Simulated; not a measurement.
**SiO2: a frozen normal mode**

This session takes SiO2 and sets out to trace the energy along mode 13.

Method: DFT PBE, scalar-relativistic, plane waves, PAW.

1 further run of the same task is left out (set aside as unsound or not needed). Runs told in other sessions of the task aren't counted.

### 1 The structure to begin with

The structure is tetragonal, space group P4_2/mnm (No. 136). The conventional cell has a = 4.236 Å, b = 4.236 Å, c = 2.690 Å, α = 90.00°, β = 90.00°, γ = 90.00°. Around Si (site symmetry mmm) lie 6 O at 1.77 to 1.84 Å. O (site symmetry m2m) has 3 Si at 1.77 to 1.84 Å in its first shell of neighbours.

As a file:

```xyz
6
Lattice="4.2361 0.0000 0.0000 0.0000 4.2361 0.0000 0.0000 0.0000 2.6905" Properties=species:S:1:pos:R:3 pbc="T T T"
Si    2.1181    2.1181    1.3452
Si    0.0000    0.0000    0.0000
O     2.9357    2.9357    0.0000
O     0.8176    3.4185    1.3452
O     1.3004    1.3004    0.0000
O     3.4185    0.8176    1.3452
```

It goes back to an entry of the Materials Project, which need not be the stable form.

It is the result of an earlier relaxation at this level (volume 8.05 Å³/atom; gap on the mesh: 5.04 eV).

### 2 Zero of energy

The reference gives a free energy of -3547.0190 eV, pressure 0.00 GPa, largest force 0.000 eV/Å and gap on the mesh 5.04 eV. It was computed beforehand with the settings of the runs below.

### 3 The scan: a frozen normal mode

Mode 13 of the phonon run on this cell, counted from the lowest, is frozen in: each atom moves by x times its row below, so x is the largest displacement.

```
atom     ux     uy      uz
 Si1  0.000  0.000   1.000
 Si2  0.000  0.000   1.000
  O3  0.000  0.000  -0.878
  O4  0.000  0.000  -0.878
  O5  0.000  0.000  -0.878
  O6  0.000  0.000  -0.878
```

### 4 x = -0.200 Å

The input, input.yaml:

```yaml
crystal:
  lattice:
    - [4.2361165343, 0.0, 0.0]
    - [0.0, 4.2361165343, 0.0]
    - [0.0, 0.0, 2.6904781063]
  atoms:
    - { symbol: Si, position: [0.5, 0.5, 0.4256637697] }
    - { symbol: Si, position: [0.0, 0.0, -0.0743362303] }
    - { symbol: O, position: [0.6930152167, 0.6930152167, 0.0652457349] }
    - { symbol: O, position: [0.1930152167, 0.8069847833, 0.5652457349] }
    - { symbol: O, position: [0.3069847833, 0.3069847833, 0.0652457349] }
    - { symbol: O, position: [0.8069847833, 0.1930152167, 0.5652457349] }
basis:
  ecutwfc: 420
kpoints:
  mp_grid: { grid: [6, 6, 8] }
hamiltonian:
  xc: pbe
scf:
  occupations: { method: gaussian, width: 0.05 }
output:
  forces: true
  stress: true
  eigenvalues: true
```

On the command line:

```console
$ dft run input.yaml --threads 2 --pin off --max-ram 5120MiB --backend cpu --events-out ev --progress --plain --runs-dir out
```

Standard output, shortened:

```text
Warning: RAYON_NUM_THREADS=2 ignored (pool sized by the plan → 2); use --threads N
[...]
Pseudopotentials: kind: paw
Pseudopotential: Si, paw, valence charge 4, recommended cutoff 420 eV (normal), Si.paw
Pseudopotential: O, paw, valence charge 6, recommended cutoff 420 eV (normal), O.paw
Functional definition: PBE
[...]
Crystal: 6 atoms, lattice volume = 48.280 Å³
Basis set: ecut = 420 eV, 961 PW (Γ), exchange–correlation on 60×60×36 points (8 copies of the dense FFT grid, shifted against one another)
Bands: 22, of which v1, the nominal top of the filled ones, is band 16 counted from 1 (15 counted from 0)
Symmetry: 8 space group operations
Space group: P42nm (ITA 102), of the structure as read, at distance tolerance 3.6e-5 Å
k-points: 50 of 288 (time reversal used)
[...]
SCF iter   1: F=—  HF=-3543.679796 eV  |F-HF|=—  |Δ(HF+E_count)|=         —  Δρ=4.42e-3  dr2=4.05e-3  ethr=1.77e-3  ⟨swp⟩=6.1  Hψ=6203  notcnv=0
[...]
SCF iter   6: F=-3543.681279 eV  HF=-3543.681279 eV  |F-HF|=5.30e-9  |Δ(HF+E_count)|=   3.53e-7  Δρ=4.78e-6  dr2=3.10e-9  ethr=3.13e-10  ⟨swp⟩=8.6  Hψ=5122  notcnv=0
[...]
SCF converged after 6 iterations
Free energy (F): -3543.681279 eV
[...]
E sigma→0 (E₀):  -3543.681279 eV
Fermi energy:    11.862301 eV
[...]
--- Forces (eV/Å), atoms counted from 1 ---
  atom   1  Si     0.00000000     0.00000000     9.62136487
  atom   2  Si    -0.00000000    -0.00000000     9.62136487
  atom   3  O      3.40851368     3.40851368    -4.81066716
  atom   4  O      3.40851368    -3.40851368    -4.81066716
  atom   5  O     -3.40851368    -3.40851368    -4.81066716
  atom   6  O     -3.40851368     3.40851368    -4.81066716
[...]
--- Stress (GPa, compression-positive) ---
       33.307042       0.000000      -0.000000
        0.000000      33.307042       0.000000
       -0.000000       0.000000      45.024203
  P = ⅓ Tr σ = 37.2128 GPa (372.128 kbar)
--- Band table (eV; the first three rows and the last of 50) ---
  k-point 0: bands = ["-12.4692", "-9.1590", "-9.1590", "-9.1312", "-0.4621", "3.1313", "3.1313", "3.8341", "4.5220", "5.0873", "7.2142", "7.2142", "7.6657", "8.8571", "8.8571", "9.5935", "14.1311", "15.2196", "18.1875", "18.1875", "20.8078"]
[...]
```

It took 0.76 s on 2 threads of AMD EPYC 9R45 (Zen 5), shared host; peak memory 0.41 GiB.

### 5 x = 0.150 Å

The input, input.yaml:

```yaml
crystal:
  lattice:
    - [4.2361165343, 0.0, 0.0]
    - [0.0, 4.2361165343, 0.0]
    - [0.0, 0.0, 2.6904781063]
  atoms:
    - { symbol: Si, position: [0.5, 0.5, 0.5557521727] }
    - { symbol: Si, position: [0.0, 0.0, 0.0557521727] }
    - { symbol: O, position: [0.6930152167, 0.6930152167, -0.0489343012] }
    - { symbol: O, position: [0.1930152167, 0.8069847833, 0.4510656988] }
    - { symbol: O, position: [0.3069847833, 0.3069847833, -0.0489343012] }
    - { symbol: O, position: [0.8069847833, 0.1930152167, 0.4510656988] }
basis:
  ecutwfc: 420
kpoints:
  mp_grid: { grid: [6, 6, 8] }
hamiltonian:
  xc: pbe
scf:
  occupations: { method: gaussian, width: 0.05 }
output:
  forces: true
  stress: true
  eigenvalues: true
```

On the command line:

```console
$ dft run input.yaml --threads 2 --pin off --max-ram 5120MiB --backend cpu --events-out ev --progress --plain --runs-dir out
```

Standard output, shortened:

```text
[...]
SCF converged after 6 iterations
Free energy (F): -3545.210065 eV
[...]
E sigma→0 (E₀):  -3545.210065 eV
Fermi energy:    12.114679 eV
[...]
--- Forces (eV/Å), atoms counted from 1 ---
  atom   1  Si     0.00000000    -0.00000000    -6.73748033
  atom   2  Si     0.00000000     0.00000000    -6.73748033
  atom   3  O      1.83268826     1.83268826     3.36874750
  atom   4  O      1.83268826    -1.83268826     3.36874750
  atom   5  O     -1.83268826    -1.83268826     3.36874750
  atom   6  O     -1.83268826     1.83268826     3.36874750
[...]
--- Stress (GPa, compression-positive) ---
       17.630572       0.000000      -0.000000
        0.000000      17.630572       0.000000
       -0.000000       0.000000      26.443347
  P = ⅓ Tr σ = 20.5682 GPa (205.682 kbar)
--- Band table (eV; the first three rows and the last of 50) ---
  k-point 0: bands = ["-12.3566", "-8.9838", "-8.9838", "-8.9087", "-0.5281", "3.3629", "3.3629", "3.9385", "4.6866", "4.9982", "7.1635", "7.1635", "7.6566", "8.9771", "8.9771", "9.7716", "14.4578", "15.6936", "18.2173", "18.2173", "20.8507"]
[...]
```

It took 0.8 s on 2 threads of AMD EPYC 9R45 (Zen 5), shared host; peak memory 0.4 GiB.

### 6 Point x = -0.100 Å

The input, input.yaml:

```yaml
crystal:
  lattice:
    - [4.2361165343, 0.0, 0.0]
    - [0.0, 4.2361165343, 0.0]
    - [0.0, 0.0, 2.6904781063]
  atoms:
    - { symbol: Si, position: [0.5, 0.5, 0.4628318849] }
    - { symbol: Si, position: [0.0, 0.0, -0.0371681151] }
    - { symbol: O, position: [0.6930152167, 0.6930152167, 0.0326228675] }
    - { symbol: O, position: [0.1930152167, 0.8069847833, 0.5326228675] }
    - { symbol: O, position: [0.3069847833, 0.3069847833, 0.0326228675] }
    - { symbol: O, position: [0.8069847833, 0.1930152167, 0.5326228675] }
basis:
  ecutwfc: 420
kpoints:
  mp_grid: { grid: [6, 6, 8] }
hamiltonian:
  xc: pbe
scf:
  occupations: { method: gaussian, width: 0.05 }
output:
  forces: true
  stress: true
  eigenvalues: true
```

On the command line:

```console
$ dft run input.yaml --threads 2 --pin off --max-ram 5120MiB --backend cpu --events-out ev --progress --plain --runs-dir out
```

Standard output, shortened:

```text
Warning: RAYON_NUM_THREADS=2 ignored (pool sized by the plan → 2); use --threads N
[...]
[... 4 set-up lines as earlier in the session ...]
[...]
Crystal: 6 atoms, lattice volume = 48.280 Å³
Basis set: ecut = 420 eV, 961 PW (Γ), exchange–correlation on 60×60×36 points (8 copies of the dense FFT grid, shifted against one another)
Bands: 22, of which v1, the nominal top of the filled ones, is band 16 counted from 1 (15 counted from 0)
[... 2 set-up lines as earlier in the session ...]
k-points: 50 of 288 (time reversal used)
[...]
SCF converged after 6 iterations
Free energy (F): -3546.236925 eV
[...]
E sigma→0 (E₀):  -3546.236925 eV
Fermi energy:    12.324195 eV
[...]
--- Forces (eV/Å), atoms counted from 1 ---
  atom   1  Si    -0.00000000     0.00000000     4.25801893
  atom   2  Si    -0.00000000    -0.00000000     4.25801893
  atom   3  O      0.78684359     0.78684359    -2.12899743
  atom   4  O      0.78684359    -0.78684359    -2.12899743
  atom   5  O     -0.78684359    -0.78684359    -2.12899743
  atom   6  O     -0.78684359     0.78684359    -2.12899743
[...]
--- Stress (GPa, compression-positive) ---
        7.480348       0.000000      -0.000000
        0.000000       7.480348       0.000000
       -0.000000       0.000000      12.073115
  P = ⅓ Tr σ = 9.0113 GPa (90.113 kbar)
--- Band table (eV; the first three rows and the last of 50) ---
  k-point 0: bands = ["-12.2693", "-8.8514", "-8.8514", "-8.7322", "-0.5702", "3.5745", "3.5745", "4.0145", "4.8606", "4.9020", "7.0856", "7.0856", "7.5993", "9.0687", "9.0687", "9.8975", "14.7509", "16.1541", "18.2631", "18.2631", "20.9158"]
[...]
```

Run time: 0.77 s. Hardware: 2 threads of AMD EPYC 9R45 (Zen 5), shared host; peak memory 0.41 GiB.

### 7 x = 0.050 Å

The input, input.yaml:

```yaml
crystal:
  lattice:
    - [4.2361165343, 0.0, 0.0]
    - [0.0, 4.2361165343, 0.0]
    - [0.0, 0.0, 2.6904781063]
  atoms:
    - { symbol: Si, position: [0.5, 0.5, 0.5185840576] }
    - { symbol: Si, position: [0.0, 0.0, 0.0185840576] }
    - { symbol: O, position: [0.6930152167, 0.6930152167, -0.0163114337] }
    - { symbol: O, position: [0.1930152167, 0.8069847833, 0.4836885663] }
    - { symbol: O, position: [0.3069847833, 0.3069847833, -0.0163114337] }
    - { symbol: O, position: [0.8069847833, 0.1930152167, 0.4836885663] }
basis:
  ecutwfc: 420
kpoints:
  mp_grid: { grid: [6, 6, 8] }
hamiltonian:
  xc: pbe
scf:
  occupations: { method: gaussian, width: 0.05 }
output:
  forces: true
  stress: true
  eigenvalues: true
```

On the command line:

```console
$ dft run input.yaml --threads 2 --pin off --max-ram 5120MiB --backend cpu --events-out ev --progress --plain --runs-dir out
```

Standard output, shortened:

```text
[...]
SCF converged after 6 iterations
Free energy (F): -3546.826729 eV
[...]
E sigma→0 (E₀):  -3546.826729 eV
Fermi energy:    12.466178 eV
[...]
--- Forces (eV/Å), atoms counted from 1 ---
  atom   1  Si     0.00000000    -0.00000000    -2.05922669
  atom   2  Si     0.00000000     0.00000000    -2.05922669
  atom   3  O      0.19261697     0.19261697     1.02960710
  atom   4  O      0.19261697    -0.19261697     1.02960710
  atom   5  O     -0.19261697    -0.19261697     1.02960710
  atom   6  O     -0.19261697     0.19261697     1.02960710
[...]
--- Stress (GPa, compression-positive) ---
        1.819549       0.000000      -0.000000
        0.000000       1.819549       0.000000
       -0.000000       0.000000       3.061357
  P = ⅓ Tr σ = 2.2335 GPa (22.335 kbar)
--- Band table (eV; the first three rows and the last of 50) ---
  k-point 0: bands = ["-12.2140", "-8.7692", "-8.7692", "-8.6183", "-0.5928", "3.7265", "3.7265", "4.0606", "4.8294", "4.9983", "7.0149", "7.0149", "7.5330", "9.1273", "9.1273", "9.9722", "14.9602", "16.4963", "18.3015", "18.3015", "21.0168"]
[...]
```

Run time: 0.78 s. Hardware: 2 threads of AMD EPYC 9R45 (Zen 5), shared host; peak memory 0.4 GiB.

(Continued in part 2 of 2.)
